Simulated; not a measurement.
# Ba: a listed cell, distorted in several ways

How do energy, forces, pressure and gap of Ba change under random distortions, further strains and shifts, swapped elements, distortions that keep the symmetry? Each case is one self-consistent run.

Program: an electronic-structure code. Level of theory: DFT PBEsol, scalar-relativistic, plane waves, PAW. These are calculated values, not measurements.

### Step 1. Starting point

The structure is hexagonal, space group P6/mmm (No. 191). Conventional cell: a = 4.312 Å, b = 4.312 Å, c = 3.913 Å, α = 90.00°, β = 90.00°, γ = 120.00°. Ba (site symmetry 6/mmm) has 8 Ba at 3.91 to 4.31 Å as nearest neighbours.

As a file:

```cif
data_structure
_symmetry_space_group_name_H-M 'P6/mmm'
_symmetry_Int_Tables_number 191
_cell_length_a 4.3116
_cell_length_b 4.3116
_cell_length_c 3.9134
_cell_angle_alpha 90.000
_cell_angle_beta 90.000
_cell_angle_gamma 120.000
_cell_volume 63.00
loop_
_atom_site_label
_atom_site_type_symbol
_atom_site_symmetry_multiplicity
_atom_site_Wyckoff_symbol
_atom_site_fract_x
_atom_site_fract_y
_atom_site_fract_z
_atom_site_occupancy
Ba1 Ba 1 a 0.00000 0.00000 0.00000 1
```

The structure comes from the Materials Project (structure only).

### Step 2. One element swapped, cell strained: Ba → Ca, first probe

The change: Ca takes all sites of Ba, and lengths are scaled by 0.891 as a first guess of the size; strain xx, yy, zz, yz, xz, xy = +5.4, +5.4, +2.4, +0.0, +0.0, +0.0 %.

The input, input.yaml:

```yaml
crystal:
  lattice:
    - [4.049144956, 0.0, 0.0]
    - [-2.0245724781, 3.5066623955, 0.0]
    - [0.0, 0.0, 3.5705602893]
  atoms:
    - { symbol: Ca, position: [0.0, 0.0, 0.0] }
basis:
  ecutwfc: 420
kpoints:
  mp_grid: { grid: [6, 6, 6] }
hamiltonian:
  xc: pbesol
scf:
  occupations: { method: gaussian, width: 0.1 }
output:
  forces: true
  stress: true
  eigenvalues: true
```

Launch:

```bash
$ dft run input.yaml --threads 1 --pin off --max-ram 1331MiB --backend cpu --events-out ev --progress --plain --runs-dir out
```

Standard output:

```text
[... 27 lines left out ...]
SCF 1 converged in 6 iterations: F = -1793.407220 eV  dr2 = 9.57e-10
SCF converged after 6 iterations
Free energy (F): -1793.407220 eV
Harris-Foulkes:  -1793.407220 eV  (|F-HF|=3.46e-10)
Internal energy: -1793.400403 eV  (E = F + TS)
E sigma→0 (E₀):  -1793.403811 eV
Entropy (-TS):   -0.006816 eV (-6.816 meV/atom)
Fermi energy:    3.688054 eV
--- Per-component energies (eV) ---
  E_band       = -190.852802
  E_kinetic    = 273.829381
  E_local      = -914.186504  (includes V_loc(G=0)·N_el)
  E_nonlocal   = 64.536532
  E_hartree    = 308.405836
  E_xc         = -133.444378
  E_vxc        = -167.124210  (∫ρ·V_xc dr)
  E_paw        = -836.645064  (= ΣΔE_a)
  E_vpaw       = -64.718829  (= ΣTr[D̂ρ^β])
  E_aug_tail   = -0.000006  (compensation charges beyond the density's cutoff)
  E_ewald      = -556.014995
  E_core_change = 0.118794  (= ΣΔE_core)
  E_smearing   = -0.006816  (= −TS)
  E_closure    = -0.000000  (closes the sum)
  Σ components = -1793.407220   (vs F -1793.407220, Δ=0.00e0)
--- Forces (eV/Å), atoms counted from 1 ---
  atom   1  Ca    -0.00000000     0.00000000     0.00000000
  max |Σ_I F_I| component: 4.11e-33 eV/Å
--- Stress (GPa, compression-positive) ---
       -3.380489      -0.000000       0.000000
       -0.000000      -3.380489       0.000000
        0.000000       0.000000      -0.098084
  P = ⅓ Tr σ = -2.2864 GPa (-22.864 kbar)
--- Band table (eV; the first three rows and the last of 28) ---
  k-point 0: bands = ["-38.6929", "-19.7015", "-19.7015", "-19.6588", "0.0209", "4.5104", "5.6657", "5.6657", "7.2851"]
  k-point 1: bands = ["-38.6893", "-19.7029", "-19.6975", "-19.6975", "0.3889", "4.6218", "5.7571", "5.7571", "6.9181"]
  k-point 2: bands = ["-38.6820", "-19.7900", "-19.6896", "-19.6896", "1.4099", "4.3290", "5.9524", "5.9524", "6.3392"]
  k-point 27: bands = ["-38.6724", "-19.8205", "-19.7325", "-19.7325", "4.3235", "4.3235", "5.2955", "5.2955", "7.0327"]
```

Run time: 1.8 s. Hardware: 1 thread of an x86-64 CPU, shared host; peak memory 0.3 GiB.

### Step 3. Substitution of an element, cell strained: Ba → Ca

Changes to input.yaml since step 2:

```diff
@@ -10,3 +10,3 @@
 kpoints:
-  mp_grid: { grid: [6, 6, 6] }
+  mp_grid: { grid: [12, 12, 12] }
 hamiltonian:
```

Launch:

```bash
$ dft run input.yaml --threads 1 --pin off --max-ram 1331MiB --backend cpu --events-out ev --progress --plain --runs-dir out
```

Standard output:

```text
Warning: RAYON_NUM_THREADS=1 ignored (pool sized by the plan → 1); use --threads N
Engine: dft, x86_64-unknown-linux-gnu
Pseudopotentials: kind: paw
Pseudopotential: Ca, paw, valence charge 10, recommended cutoff 420 eV (normal), Ca.paw
Functional definition: PBEsol
  exchange = pbesol_x
  correlation = pbesol_c
Crystal: 1 atoms, lattice volume = 50.698 Å³
Basis set: ecut = 420 eV, 959 PW (Γ), exchange–correlation on 60×60×48 points (8 copies of the dense FFT grid, shifted against one another)
Bands: 9, of which v1, the nominal top of the filled ones, is band 5 counted from 1 (4 counted from 0)
Symmetry: 24 space group operations
Space group: P6/mmm (ITA 191), of the structure as read, at distance tolerance 3.7e-5 Å
k-points: 133 of 1728
Non-local potential: Ca, projectors of the file, l = 0: 3, l = 1: 2, l = 2: 2
PAW form: soft (Blöchl's): semilocal exchange-correlation on the pseudo side does not see the compensation charge
PAW frozen core: Ca, regenerated for the run's functional, and the local potential with it (the file was generated under x = pbe(κ = 0.804, μ = 0.2195149727645171), c = pbe(β = 0.06672455060314922))
PAW one-centre angular grid: Ca, 110 points (default); XC on 64 Gauss nodes
Initial density: superposition of atomic densities (neutral atoms: chi_scale 0, normalization atom), corrected by the library's trained network
Initial wavefunctions: pseudopotential atomic-orbital guess
Functional: x = pbesol(κ = 0.804, μ = 0.12345679012345678), c = pbesol(β = 0.046)
SCF iter   1: F=—  HF=-1793.408861 eV  |F-HF|=—  |Δ(HF+E_count)|=         —  Δρ=2.60e-3  dr2=4.34e-3  ethr=1.77e-3  ⟨swp⟩=5.8  Hψ=9789  notcnv=0
preconditioner: auto → none  [metal: Δε(μ)=0.010 eV  Ē_g=3.072 eV  σ=0.100 eV  W_gap=0.06  n_scr=8 (ndim 8)  ℏωp=7.4 eV  f_vac=0.000  D(μ)=1.59/eV (n_scr^D=8)  sad-step TF]
SCF iter   2: F=—  HF=-1793.408317 eV  |F-HF|=—  |Δ(HF+E_count)|=   5.44e-4  Δρ=1.39e-3  dr2=1.49e-3  ethr=4.34e-5  ⟨swp⟩=1.2  Hψ=2319  notcnv=0
SCF iter   3: F=—  HF=-1793.408031 eV  |F-HF|=—  |Δ(HF+E_count)|=   2.86e-4  Δρ=2.75e-4  dr2=8.16e-5  ethr=1.49e-5  ⟨swp⟩=2.7  Hψ=1763  notcnv=0
SCF iter   4: F=—  HF=-1793.407999 eV  |F-HF|=—  |Δ(HF+E_count)|=   3.23e-5  Δρ=5.52e-5  dr2=2.44e-6  ethr=8.16e-7  ⟨swp⟩=1.3  Hψ=1289  notcnv=0
iter 5 did not close the SCF: its close was put off for the readings that it lacked (scf_convergence_deferred on its scf_iter line)
SCF iter   5: F=-1793.407999 eV  HF=-1793.407999 eV  |F-HF|=1.37e-9  |Δ(HF+E_count)|=   4.44e-8  Δρ=4.44e-6  dr2=9.56e-9  ethr=2.44e-8  ⟨swp⟩=2.0  Hψ=1663  notcnv=0
SCF iter   6: F=-1793.407999 eV  HF=-1793.407999 eV  |F-HF|=2.61e-10  |Δ(HF+E_count)|=   1.86e-9  Δρ=8.74e-7  dr2=5.74e-10  ethr=9.56e-11  ⟨swp⟩=1.6  Hψ=3838  notcnv=0
SCF 1 converged in 6 iterations: F = -1793.407999 eV  dr2 = 5.74e-10
SCF converged after 6 iterations
Free energy (F): -1793.407999 eV
Harris-Foulkes:  -1793.407999 eV  (|F-HF|=2.61e-10)
Internal energy: -1793.400005 eV  (E = F + TS)
E sigma→0 (E₀):  -1793.404002 eV
Entropy (-TS):   -0.007994 eV (-7.994 meV/atom)
Fermi energy:    3.663161 eV
--- Per-component energies (eV) ---
  E_band       = -190.835842
  E_kinetic    = 273.821525
  E_local      = -914.206203  (includes V_loc(G=0)·N_el)
  E_nonlocal   = 64.545222
  E_hartree    = 308.425278
  E_xc         = -133.444838
  E_vxc        = -167.125352  (∫ρ·V_xc dr)
  E_paw        = -836.644783  (= ΣΔE_a)
  E_vpaw       = -64.721126  (= ΣTr[D̂ρ^β])
  E_aug_tail   = -0.000006  (compensation charges beyond the density's cutoff)
  E_ewald      = -556.014995
  E_core_change = 0.118794  (= ΣΔE_core)
  E_smearing   = -0.007994  (= −TS)
  E_closure    = -0.000000  (closes the sum)
  Σ components = -1793.407999   (vs F -1793.407999, Δ=0.00e0)
--- Forces (eV/Å), atoms counted from 1 ---
  atom   1  Ca     0.00000000     0.00000000     0.00000000
  max |Σ_I F_I| component: 4.11e-33 eV/Å
--- Stress (GPa, compression-positive) ---
       -3.163209      -0.000000       0.000000
       -0.000000      -3.163209       0.000000
        0.000000       0.000000      -0.267445
  P = ⅓ Tr σ = -2.1980 GPa (-21.980 kbar)
--- Band table (eV; the first three rows and the last of 133) ---
  k-point 0: bands = ["-38.6907", "-19.6935", "-19.6935", "-19.6676", "0.0198", "4.5028", "5.6742", "5.6742", "7.2837"]
  k-point 1: bands = ["-38.6897", "-19.6924", "-19.6924", "-19.6795", "0.1133", "4.5404", "5.6984", "5.6984", "7.1778"]
  k-point 2: bands = ["-38.6871", "-19.7118", "-19.6895", "-19.6895", "0.3882", "4.6151", "5.7659", "5.7659", "6.9161"]
  k-point 132: bands = ["-38.6702", "-19.8295", "-19.7244", "-19.7244", "4.3203", "4.3203", "5.3037", "5.3037", "7.0210"]
```

It took 5.4 s on 1 thread of an x86-64 CPU, shared host; peak memory 0.36 GiB.

### Step 4. Changed: ecutwfc 450 eV, occupations.method methfessel_paxton, occupations.width 0.05

Changes to input.yaml since step 3:

```diff
@@ -8,3 +8,3 @@
 basis:
-  ecutwfc: 420
+  ecutwfc: "450 eV"
 kpoints:
@@ -14,6 +14,6 @@
 scf:
-  occupations: { method: gaussian, width: 0.1 }
+  occupations: { method: methfessel_paxton, width: 0.05 }
 output:
   forces: true
+  eigenvalues: true
   stress: true
-  eigenvalues: true
```

Launch:

```bash
$ dft run input.yaml --threads 1 --pin off --max-ram 1331MiB --backend cpu --events-out ev --progress --plain --runs-dir out
```

Standard output:

```text
Warning: RAYON_NUM_THREADS=1 ignored (pool sized by the plan → 1); use --threads N
[... 6 set-up lines as earlier in the session ...]
Crystal: 1 atoms, lattice volume = 50.698 Å³
Basis set: ecut = 450 eV, 1099 PW (Γ), exchange–correlation on 60×60×50 points (8 copies of the dense FFT grid, shifted against one another)
Bands: 9, of which v1, the nominal top of the filled ones, is band 5 counted from 1 (4 counted from 0)
[... 2 set-up lines as earlier in the session ...]
k-points: 133 of 1728
[... 7 set-up lines as earlier in the session ...]
SCF iter   1: F=—  HF=-1793.404505 eV  |F-HF|=—  |Δ(HF+E_count)|=         —  Δρ=2.66e-3  dr2=4.57e-3  ethr=1.77e-3  ⟨swp⟩=6.1  Hψ=10025  notcnv=0
preconditioner: auto → none  [metal: Δε(μ)=0.010 eV  Ē_g=3.072 eV  σ=0.050 eV  W_gap=0.17  n_scr=8 (ndim 8)  ℏωp=7.4 eV  f_vac=0.000  D(μ)=2.24/eV (n_scr^D=20)  sad-step TF]
SCF iter   2: F=—  HF=-1793.403958 eV  |F-HF|=—  |Δ(HF+E_count)|=   5.47e-4  S|Δr|=    0.00e0  Δρ=1.44e-3  dr2=1.63e-3  ethr=4.57e-5  ⟨swp⟩=2.2  Hψ=2694  notcnv=0  defer=1
SCF iter   3: F=—  HF=-1793.403662 eV  |F-HF|=—  |Δ(HF+E_count)|=   2.96e-4  S|Δr|=    0.00e0  Δρ=2.87e-4  dr2=9.25e-5  ethr=1.63e-5  ⟨swp⟩=2.8  Hψ=2157  notcnv=0  defer=1
SCF iter   4: F=—  HF=-1793.403638 eV  |F-HF|=—  |Δ(HF+E_count)|=   2.36e-5  S|Δr|=    0.00e0  Δρ=6.07e-5  dr2=2.89e-6  ethr=9.25e-7  ⟨swp⟩=1.4  Hψ=1341  notcnv=0  defer=1
SCF iter   5: F=-1793.403638 eV  HF=-1793.403638 eV  |F-HF|=3.22e-9  |Δ(HF+E_count)|=   6.92e-8  S|Δr|=    0.00e0  Δρ=4.43e-6  dr2=1.31e-8  ethr=1.00e-9  ⟨swp⟩=3.3  Hψ=4753  notcnv=0
SCF 1 converged in 5 iterations: F = -1793.403638 eV  dr2 = 1.31e-8
SCF converged after 5 iterations
Stability not checked: this state was not tested for a lower state beside it, because cold or Methfessel-Paxton smearing, or corrected tetrahedra, fill the levels in a way that the test cannot read (fill_not_monotonic; see scf.lower_state_search)
Free energy (F): -1793.403638 eV
Harris-Foulkes:  -1793.403638 eV  (|F-HF|=3.22e-9)
Internal energy: -1793.403231 eV  (E = F + TS)
E sigma→0 (E₀):  -1793.403536 eV
Entropy (-TS):   -0.000408 eV (-0.408 meV/atom)
Fermi energy:    3.655784 eV
--- Per-component energies (eV) ---
  E_band       = -190.850507
  E_kinetic    = 273.815510
  E_local      = -914.192224  (includes V_loc(G=0)·N_el)
  E_nonlocal   = 64.544392
  E_hartree    = 308.414331
  E_xc         = -133.444023
  E_vxc        = -167.124237  (∫ρ·V_xc dr)
  E_paw        = -836.645010  (= ΣΔE_a)
  E_vpaw       = -64.720865  (= ΣTr[D̂ρ^β])
  E_aug_tail   = -0.000006  (compensation charges beyond the density's cutoff)
  E_ewald      = -556.014995
  E_core_change = 0.118794  (= ΣΔE_core)
  E_smearing   = -0.000408  (= −TS)
  E_closure    = 0.000000  (closes the sum)
  Σ components = -1793.403638   (vs F -1793.403638, Δ=0.00e0)
--- Forces (eV/Å), atoms counted from 1 ---
  atom   1  Ca     0.00000000     0.00000000     0.00000000
  max |Σ_I F_I| component: 4.11e-33 eV/Å
--- Stress (GPa, compression-positive) ---
       -3.192128      -0.000000       0.000000
       -0.000000      -3.192128       0.000000
        0.000000       0.000000      -0.281965
  P = ⅓ Tr σ = -2.2221 GPa (-22.221 kbar)
--- Band table (eV; the first three rows and the last of 133) ---
  k-point 0: bands = ["-38.6923", "-19.6956", "-19.6956", "-19.6675", "0.0199", "4.5036", "5.6725", "5.6725", "7.2828"]
  k-point 1: bands = ["-38.6913", "-19.6946", "-19.6946", "-19.6794", "0.1134", "4.5411", "5.6967", "5.6967", "7.1770"]
  k-point 2: bands = ["-38.6887", "-19.7116", "-19.6917", "-19.6917", "0.3883", "4.6158", "5.7641", "5.7641", "6.9154"]
  k-point 132: bands = ["-38.6718", "-19.8294", "-19.7266", "-19.7266", "4.3203", "4.3203", "5.3022", "5.3022", "7.0227"]
```

Run time: 6.7 s. Hardware: 1 thread of an x86-64 CPU, shared host; peak memory 0.37 GiB.

```
    run     ending        energy change  pressure (GPa)  gap (eV)  force (eV/Å)  cycles   time
 step 3  converged                    0            -2.2      0.00          0.00       6  5.4 s
variant  converged  +0.5 meV/atom (σ→0)            -2.2      0.00          0.00       5  6.7 s
```

Changing the cutoff and smearing hardly moves the energy: +0.5 meV/atom.

### Step 5. A distortion that keeps the symmetry

The change: strain xx, yy, zz, yz, xz, xy = -3.1, -3.1, -4.6, +0.0, +0.0, +0.0 %.

The input, input.yaml:

```yaml
crystal:
  lattice:
    - [4.1778243249, 0.0, 0.0]
    - [-2.0889121625, 3.6181019979, 0.0]
    - [0.0, 0.0, 3.7332788858]
  atoms:
    - { symbol: Ba, position: [0.0, 0.0, 0.0] }
basis:
  ecutwfc: 420
kpoints:
  mp_grid: { grid: [12, 12, 12] }
hamiltonian:
  xc: pbesol
scf:
  occupations: { method: gaussian, width: 0.1 }
output:
  forces: true
  stress: true
  eigenvalues: true
```

Launch:

```bash
$ dft run input.yaml --threads 1 --pin off --max-ram 1331MiB --backend cpu --events-out ev --progress --plain --runs-dir out
```

Standard output:

```text
Warning: RAYON_NUM_THREADS=1 ignored (pool sized by the plan → 1); use --threads N
[... 2 set-up lines as earlier in the session ...]
Pseudopotential: Ba, paw, valence charge 10, recommended cutoff 420 eV (normal), Ba.paw
[... 3 set-up lines as earlier in the session ...]
Crystal: 1 atoms, lattice volume = 56.431 Å³
Basis set: ecut = 420 eV, 1123 PW (Γ), exchange–correlation on 60×60×50 points (8 copies of the dense FFT grid, shifted against one another)
Bands: 9, of which v1, the nominal top of the filled ones, is band 5 counted from 1 (4 counted from 0)
[... 1 set-up line as earlier in the session ...]
Space group: P6/mmm (ITA 191), of the structure as read, at distance tolerance 3.8e-5 Å
k-points: 133 of 1728
Non-local potential: Ba, projectors of the file, l = 0: 3, l = 1: 2, l = 2: 2, l = 3: 2
[... 1 set-up line as earlier in the session ...]
PAW frozen core: Ba, regenerated for the run's functional, and the local potential with it (the file was generated under x = pbe(κ = 0.804, μ = 0.2195149727645171), c = pbe(β = 0.06672455060314922))
PAW one-centre angular grid: Ba, 194 points (default); XC on 64 Gauss nodes
[... 3 set-up lines as earlier in the session ...]
SCF iter   1: F=—  HF=-5862.437894 eV  |F-HF|=—  |Δ(HF+E_count)|=         —  Δρ=1.83e-3  dr2=2.91e-3  ethr=1.77e-3  ⟨swp⟩=7.1  Hψ=11402  notcnv=0
preconditioner: auto → none  [metal: Δε(μ)=0.001 eV  Ē_g=2.848 eV  σ=0.100 eV  W_gap=0.00  n_scr=8 (ndim 8)  ℏωp=7.0 eV  f_vac=0.000  D(μ)=1.06/eV (n_scr^D=8)  sad-step TF]
SCF iter   2: F=—  HF=-5862.437778 eV  |F-HF|=—  |Δ(HF+E_count)|=   1.16e-4  Δρ=1.21e-3  dr2=1.59e-3  ethr=2.91e-5  ⟨swp⟩=1.5  Hψ=2453  notcnv=0
SCF iter   3: F=—  HF=-5862.437427 eV  |F-HF|=—  |Δ(HF+E_count)|=   3.52e-4  Δρ=4.39e-4  dr2=1.19e-4  ethr=1.59e-5  ⟨swp⟩=2.7  Hψ=1863  notcnv=0
SCF iter   4: F=—  HF=-5862.437391 eV  |F-HF|=—  |Δ(HF+E_count)|=   3.57e-5  Δρ=1.80e-4  dr2=2.23e-5  ethr=1.19e-6  ⟨swp⟩=2.0  Hψ=1749  notcnv=0
SCF iter   5: F=—  HF=-5862.437385 eV  |F-HF|=—  |Δ(HF+E_count)|=   6.27e-6  Δρ=6.80e-5  dr2=4.19e-6  ethr=2.23e-7  ⟨swp⟩=2.0  Hψ=1869  notcnv=0
SCF iter   6: F=—  HF=-5862.437383 eV  |F-HF|=—  |Δ(HF+E_count)|=   1.71e-6  Δρ=2.27e-5  dr2=4.69e-7  ethr=4.19e-8  ⟨swp⟩=2.0  Hψ=1881  notcnv=0
SCF iter   7: F=-5862.437383 eV  HF=-5862.437383 eV  |F-HF|=3.31e-8  |Δ(HF+E_count)|=   1.87e-7  Δρ=7.38e-6  dr2=4.83e-8  ethr=1.00e-9  ⟨swp⟩=6.0  Hψ=7094  notcnv=0
SCF 1 converged in 7 iterations: F = -5862.437383 eV  dr2 = 4.83e-8
SCF converged after 7 iterations
Free energy (F): -5862.437383 eV
Harris-Foulkes:  -5862.437383 eV  (|F-HF|=3.31e-8)
Internal energy: -5862.432022 eV  (E = F + TS)
E sigma→0 (E₀):  -5862.434703 eV
Entropy (-TS):   -0.005361 eV (-5.361 meV/atom)
Fermi energy:    6.625475 eV
--- Per-component energies (eV) ---
  E_band       = -77.516764
  E_kinetic    = 167.238193
  E_local      = -358.807496  (includes V_loc(G=0)·N_el)
  E_nonlocal   = 58.573809
  E_hartree    = 113.180658
  E_xc         = -165.522990
  E_vxc        = -133.889584  (∫ρ·V_xc dr)
  E_paw        = -5140.526466  (= ΣΔE_a)
  E_vpaw       = -36.996916  (= ΣTr[D̂ρ^β])
  E_aug_tail   = -0.000002  (compensation charges beyond the density's cutoff)
  E_ewald      = -536.719161
  E_core_change = 0.151433  (= ΣΔE_core)
  E_smearing   = -0.005361  (= −TS)
  E_closure    = 0.000000  (closes the sum)
  Σ components = -5862.437383   (vs F -5862.437383, Δ=0.00e0)
--- Forces (eV/Å), atoms counted from 1 ---
  atom   1  Ba     0.00000000     0.00000000     0.00000000
  max |Σ_I F_I| component: 7.19e-33 eV/Å
--- Stress (GPa, compression-positive) ---
       -0.434762      -0.000000       0.000000
        0.000000      -0.434762       0.000000
        0.000000       0.000000       0.908132
  P = ⅓ Tr σ = 0.0129 GPa (0.129 kbar)
--- Band table (eV; the first three rows and the last of 133) ---
  k-point 0: bands = ["-22.3468", "-7.1792", "-7.1792", "-6.9911", "3.8500", "6.6088", "8.3588", "8.3588", "11.1572"]
  k-point 1: bands = ["-22.3395", "-7.1716", "-7.1716", "-7.0761", "3.9679", "6.7621", "8.3976", "8.3976", "11.1943"]
  k-point 2: bands = ["-22.3194", "-7.2995", "-7.1508", "-7.1508", "4.2831", "7.1863", "8.5085", "8.5085", "10.8905"]
  k-point 132: bands = ["-22.1682", "-7.9653", "-7.4911", "-7.4911", "6.3417", "6.3417", "8.5892", "8.5892", "11.4036"]
```

Wall time 9.2 s (1 thread of an x86-64 CPU, shared host); peak memory 0.38 GiB.

(Continued in part 2 of 2.)
